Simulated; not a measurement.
# CH7BSSi: reading failed and doubtful runs

Aim: try 3 inputs for CH7BSSi as typed, read how each ends, and find what has to change.

Program: an electronic-structure code, Gaussian basis. Level of theory: the settings change from run to run. These are calculated values, not measurements.

## (1) The geometry

The geometry comes from an earlier relaxation with PBE0-D4 in a triple-zeta def2 set; it is a stationary point, not always the lowest conformer.

11 atoms, charge 0, spin multiplicity 1.

Atoms are counted from 1 here; the program's logs count them from 0.

Bond lengths: C1–B2 1.547 Å, C1–H5 1.092 Å, C1–H6 1.106 Å, C1–H7 1.091 Å, B2–Si3 2.016 Å, B2–H8 1.201 Å, Si3–S4 2.149 Å, Si3–H9 1.492 Å, Si3–H10 1.492 Å, S4–H11 1.343 Å. Angles: B2–C1–H5 114.7°, B2–C1–H6 102.9°, B2–C1–H7 116.2°, H5–C1–H6 105.4°, H5–C1–H7 110.4°, H6–C1–H7 106.0°, C1–B2–Si3 124.3°, C1–B2–H8 119.2°, Si3–B2–H8 116.4°, B2–Si3–S4 108.6°, B2–Si3–H9 111.0°, B2–Si3–H10 110.1°, S4–Si3–H9 110.2°, S4–Si3–H10 110.3°, H9–Si3–H10 106.6°, Si3–S4–H11 95.9°.

## (2) Try 1

Input file in.yaml:

```yaml
crystal:
  periodic: [false, false, false]
  atoms:
    - {symbol: C, position_ang: [-1.199287, 1.403496, -0.447689]}
    - {symbol: B, position_ang: [0.421101, 0.921510, -0.400480]}
    - {symbol: Si, position_ang: [1.068665, -0.877973, 0.192448]}
    - {symbol: S, position_ang: [-0.514040, -2.115845, 0.489395]}
    - {symbol: H, position_ang: [-1.379723, 2.359155, -1.016808]}
    - {symbol: H, position_ang: [-1.346649, 1.775173, 0.532047]}
    - {symbol: H, position_ang: [-1.818654, 0.605632, -0.523443]}
    - {symbol: H, position_ang: [1.226159, 1.805330, -0.598307]}
    - {symbol: H, position_ang: [1.887032, -0.858816, 1.588194]}
    - {symbol: D, position_ang: [1.920134, -1.470297, -0.813228]}
    - {symbol: H, position_ang: [0.082928, -3.401748, 0.966446]}
basis:
  gaussian: {orbitals: cc-pVTZ-DK}
hamiltonian: {xc: {name: HSE06}}
```

On the command line:

```sh
$ dft run in.yaml --threads 2 --pin off --events-out ev --progress --plain --max-ram 4352MiB
```

Output:

```text
Error: YAML parse error: error: line 13 column 16: `D` is not an element symbol (H … Og, case-exact)
  --> <input>:13:16
   |
11 |     - {symbol: H, position_ang: [1.226159, 1.805330, -0.598307]}
12 |     - {symbol: H, position_ang: [1.887032, -0.858816, 1.588194]}
13 |     - {symbol: D, position_ang: [1.920134, -1.470297, -0.813228]}
   |                ^ `D` is not an element symbol (H … Og, case-exact)
14 |     - {symbol: H, position_ang: [0.082928, -3.401748, 0.966446]}
15 | basis:
   |
```

It took 0.05 s on 2 threads of Arm Neoverse V2, shared host.

**Diagnosis.** Refused before any calculation. An element symbol is wrong. Its coordinates are also moved off the relaxed structure. Fix: correct the symbol.

## (3) Try 2

Input file in.yaml:

```yaml
crystal:
  periodic: [false, false, false]
  atoms:
    - {symbol: C, position_ang: [-1.125893, 1.336249, -0.420210]}
    - {symbol: B, position_ang: [0.367053, 0.946174, -0.303603]}
    - {symbol: Si, position_ang: [1.023906, -0.880452, 0.239910]}
    - {symbol: S, position_ang: [-0.677532, -2.153324, 0.558671]}
    - {symbol: H, position_ang: [-1.331999, 2.144847, -1.124859]}
    - {symbol: H, position_ang: [-1.778158, 0.563865, -0.517731]}
    - {symbol: H, position_ang: [-1.828158, 0.513865, -0.567731]}
    - {symbol: H, position_ang: [1.208174, 1.784809, -0.482294]}
    - {symbol: H, position_ang: [1.850193, -0.804650, 1.479629]}
    - {symbol: H, position_ang: [1.902265, -1.448556, -0.824451]}
    - {symbol: H, position_ang: [0.027748, -3.248457, 0.886163]}
basis:
  gaussian: {orbitals: aug-cc-pVTZ, fitting: {mean_field: def2-universal-jkfit}, point_charges: [{charge: 2.00, position_ang: [4.538, 0.342, 0.584]}]}
magnetization: {spin_polarized: true, initial_magnetization: 2}
hamiltonian: {xc: {name: rPW86-PBE}, dispersion: d4}
```

Same command.

Output:

```text
Functional definition: rPW86-PBE
  name "rPW86-PBE"
  cite "Murray, Lee & Langreth, J. Chem. Theory Comput. 5, 2754 (2009) doi:10.1021/ct900365q"
  cite "Perdew, Burke & Ernzerhof, Phys. Rev. Lett. 77, 3865 (1996) doi:10.1103/PhysRevLett.77.3865"
  parent pbe
  exchange = rpw86_x
  correlation = pbe_c
532 factors; integrals over basis functions are off by at most 1.1e0 eV
mean field evaluation 1: about -20415.0145 eV, gradient 5.9e1 eV
mean field evaluation 2: about -19803.2889 eV, gradient 2.9e2 eV
mean field evaluation 4: about -20436.4311 eV, gradient 3.3e1 eV
mean field evaluation 8: about -20446.3754 eV, gradient 8.6e0 eV
mean field evaluation 16: about -20446.8425 eV, gradient 3.5e0 eV
mean field evaluation 32: about -20444.7879 eV, gradient 6.3e0 eV
Error: SIGTERM received: run cancelled behind 43 evaluations of the mean field
```

Run time: 94 s. Hardware: 2 threads of Arm Neoverse V2, shared host.

What is wrong: Time ran out. One atom was put on top of another. The shortest distance is 0.09 Å (H6–H7), against 1.09 Å in the relaxed molecule. It also asks for charge 0 and multiplicity 3, another species or state than the molecule above. Fix: restore the atom's position, and remove the point charge, and set charge and spin to those of the species named.

## (4) Try 3

Input file in.yaml:

```yaml
crystal:
  periodic: [false, false, false]
  atoms:
    - {symbol: C, position_ang: [-1.125893, 1.336249, -0.420210]}
    - {symbol: B, position_ang: [0.367053, 0.946174, -0.303603]}
    - {symbol: Si, position_ang: [1.023906, -0.880452, 0.239910]}
    - {symbol: S, position_ang: [-0.677532, -2.153324, 0.558671]}
    - {symbol: H, position_ang: [-1.331999, 2.144847, -1.124859]}
    - {symbol: H, position_ang: [-1.350356, 1.752494, 0.579373]}
    - {symbol: H, position_ang: [-1.828158, 0.513865, -0.567731]}
    - {symbol: H, position_ang: [1.208174, 1.784809, -0.482294]}
    - {symbol: H, position_ang: [1.850193, -0.804650, 1.479629]}
    - {symbol: H, position_ang: [1.902265, -1.448556, -0.824451]}
    - {symbol: H, position_ang: [0.027748, -3.248457, 0.886163]}
basis:
  gaussian: {orbitals: def2-mTZVP}
hamiltonian: {xc: {name: HF}}
correlation: {method: mp2, frozen_orbitals: {C: 0}}
output: {forces: true}
```

The command is unchanged.

Output:

```text
Functional definition: HF
  name "HF"
  cite "Fock, Z. Phys. 61, 126 (1930) doi:10.1007/BF01340294"
  parent pbe
  exchange = exact_x
  correlation = 0
Error: "frozen_orbitals" has no count for B
```

Run time: 0.05 s. Hardware: 2 threads of Arm Neoverse V2, shared host.

Diagnosis: Refused before any calculation. Frozen orbitals are typed for one element alone, and the program wants a count for each. Cure: leave frozen_orbitals out, or give every element a count that its core really has.

## (5) How the tries ended

| try | level | ended | cause | time |
| --- | --- | --- | --- | --- |
| 1 | HSE06/cc-pVTZ-DK | refused | an element symbol is wrong | 0.05 s |
| 2 | rPW86-PBE/aug-cc-pVTZ | timeout | one atom was put on top of another | 94 s |
| 3 | MP2/def2-mTZVP | refused | frozen orbitals are typed for one element alone, and the program wants a count for each | 0.05 s |

In words: 2 refused, 1 timeout. A refusal costs next to no computing time.
